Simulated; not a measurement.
**Sc2Si2O7 (Thortveitite): elastic constants**

The task, for Sc2Si2O7 (Thortveitite): find the equilibrium cell, relax to small forces and stress and get the elastic tensor.

Method: DFT PBE, scalar-relativistic, plane waves, PAW.

### Step 1. Starting point

Symmetry: C2/m, No. 12, monoclinic system. The conventional cell has a = 6.560 Å, b = 8.580 Å, c = 4.740 Å, α = 90.00°, β = 103.13°, γ = 90.00°. Sc (site symmetry 2) is surrounded by 6 O at 2.14 to 2.21 Å. Si (site symmetry m) is surrounded by 4 O at 1.55 to 1.65 Å. Around O (site symmetry 2/m) lie 2 Si at 1.55 Å. Around O (site symmetry m) lie 1 Si at 1.62 Å and 2 Sc at 2.14 Å. O (site symmetry 1) has 1 Si at 1.65 Å and 2 Sc at 2.17 to 2.21 Å as nearest neighbours.

Structure file:

```cif
data_structure
_symmetry_space_group_name_H-M 'C2/m'
_symmetry_Int_Tables_number 12
_cell_length_a 6.5600
_cell_length_b 8.5800
_cell_length_c 4.7400
_cell_angle_alpha 90.000
_cell_angle_beta 103.130
_cell_angle_gamma 90.000
_cell_volume 259.82
loop_
_atom_site_label
_atom_site_type_symbol
_atom_site_symmetry_multiplicity
_atom_site_Wyckoff_symbol
_atom_site_fract_x
_atom_site_fract_y
_atom_site_fract_z
_atom_site_occupancy
Sc1 Sc 4 h 0.50000 0.80000 0.50000 1
Si1 Si 4 i 0.22200 0.00000 0.93600 1
O1 O 2 a 0.00000 0.00000 0.00000 1
O2 O 4 i 0.40300 0.00000 0.23300 1
O3 O 8 j 0.25000 0.15000 0.73100 1
```

The structure comes from the Crystallography Open Database.

(A quick probe on a coarse mesh, which set the mesh and smearing, is not shown.)

### Step 3. Rough relaxation on the coarse mesh

Contents of input.yaml:

```yaml
crystal:
  lattice:
    - [3.28, -4.29, 0.0]
    - [3.28, 4.29, 0.0]
    - [-1.0767443201, 0.0, 4.6160829357]
  atoms:
    - { symbol: Sc, position: [0.7, 0.3, 0.5] }
    - { symbol: Sc, position: [0.3, 0.7, 0.5] }
    - { symbol: Si, position: [0.222, 0.222, 0.936] }
    - { symbol: Si, position: [0.778, 0.778, 0.064] }
    - { symbol: O, position: [0.0, 0.0, 0.0] }
    - { symbol: O, position: [0.403, 0.403, 0.233] }
    - { symbol: O, position: [0.597, 0.597, 0.767] }
    - { symbol: O, position: [0.1, 0.4, 0.731] }
    - { symbol: O, position: [0.6, 0.9, 0.269] }
    - { symbol: O, position: [0.9, 0.6, 0.269] }
    - { symbol: O, position: [0.4, 0.1, 0.731] }
basis:
  ecutwfc: 420
kpoints:
  mp_grid: { grid: [4, 4, 4] }
hamiltonian:
  xc: pbe
scf:
  occupations: { method: gaussian, width: 0.1 }
output:
  forces: true
  stress: true
  eigenvalues: true
relax:
  adjacent_minimum: "off"
  f_tol: 0.05
  max_steps: 80
  cell: { stress_tol: 0.5 }
```

The run is started by

```
$ dft run input.yaml --threads 4 --pin off --max-ram 10240MiB --backend cpu --events-out ev --progress --plain --runs-dir out
```

The session goes on with these runs: the relaxation; a stricter relaxation; elastic constants, atoms relaxed.

Q: Predict the outcome of this session. Wanted: relaxed cell; volume; formation energy; C11, C12, C44; C33, C13, C66; B, G, E; Poisson ratio; Debye temperature.

As calculated:

| quantity | value |
| --- | --- |
| relaxed cell (conventional) | a = 6.551 Å, b = 8.578 Å, c = 4.733 Å, α = 90.00°, β = 102.93°, γ = 90.00° |
| space group (0.01 Å) | C2/m (No. 12) |
| volume | 11.78 Å³/atom |
| formation energy (elements from runs with the same settings, not shown) | -3.15 eV/atom |
| C11, C12, C44 (relaxed-ion) | 279, 100, 93 GPa |
| C33, C13, C66 (relaxed-ion) | 246, 116, 59 GPa |
| B, G, E (Hill) (relaxed-ion) | 158, 72, 187 GPa |
| Poisson ratio (relaxed-ion) | 0.30 |
| Debye temperature | 681 K |

In words: Relaxation left the volume within 0.5 % of the start. It is stable against strain: the least eigenvalue of C is 56 GPa. By Pugh's rule of thumb B/G = 2.20 (over 1.75) points to a ductile solid (a rule drawn from metals; insulators like this are brittle in practice); Young's modulus ranges from about 139 to 241 GPa with direction.

Wall-clock times with 11 atoms in the input: PBE single point, 2.5 s; PBE cell relaxation (3 runs), 17 to 34 s each; PBE elastic-constant run, 12 min. They ran on 4 threads of Arm Neoverse V1. Each time covers all that its run computed. The hosts were shared, and the program was a development build.
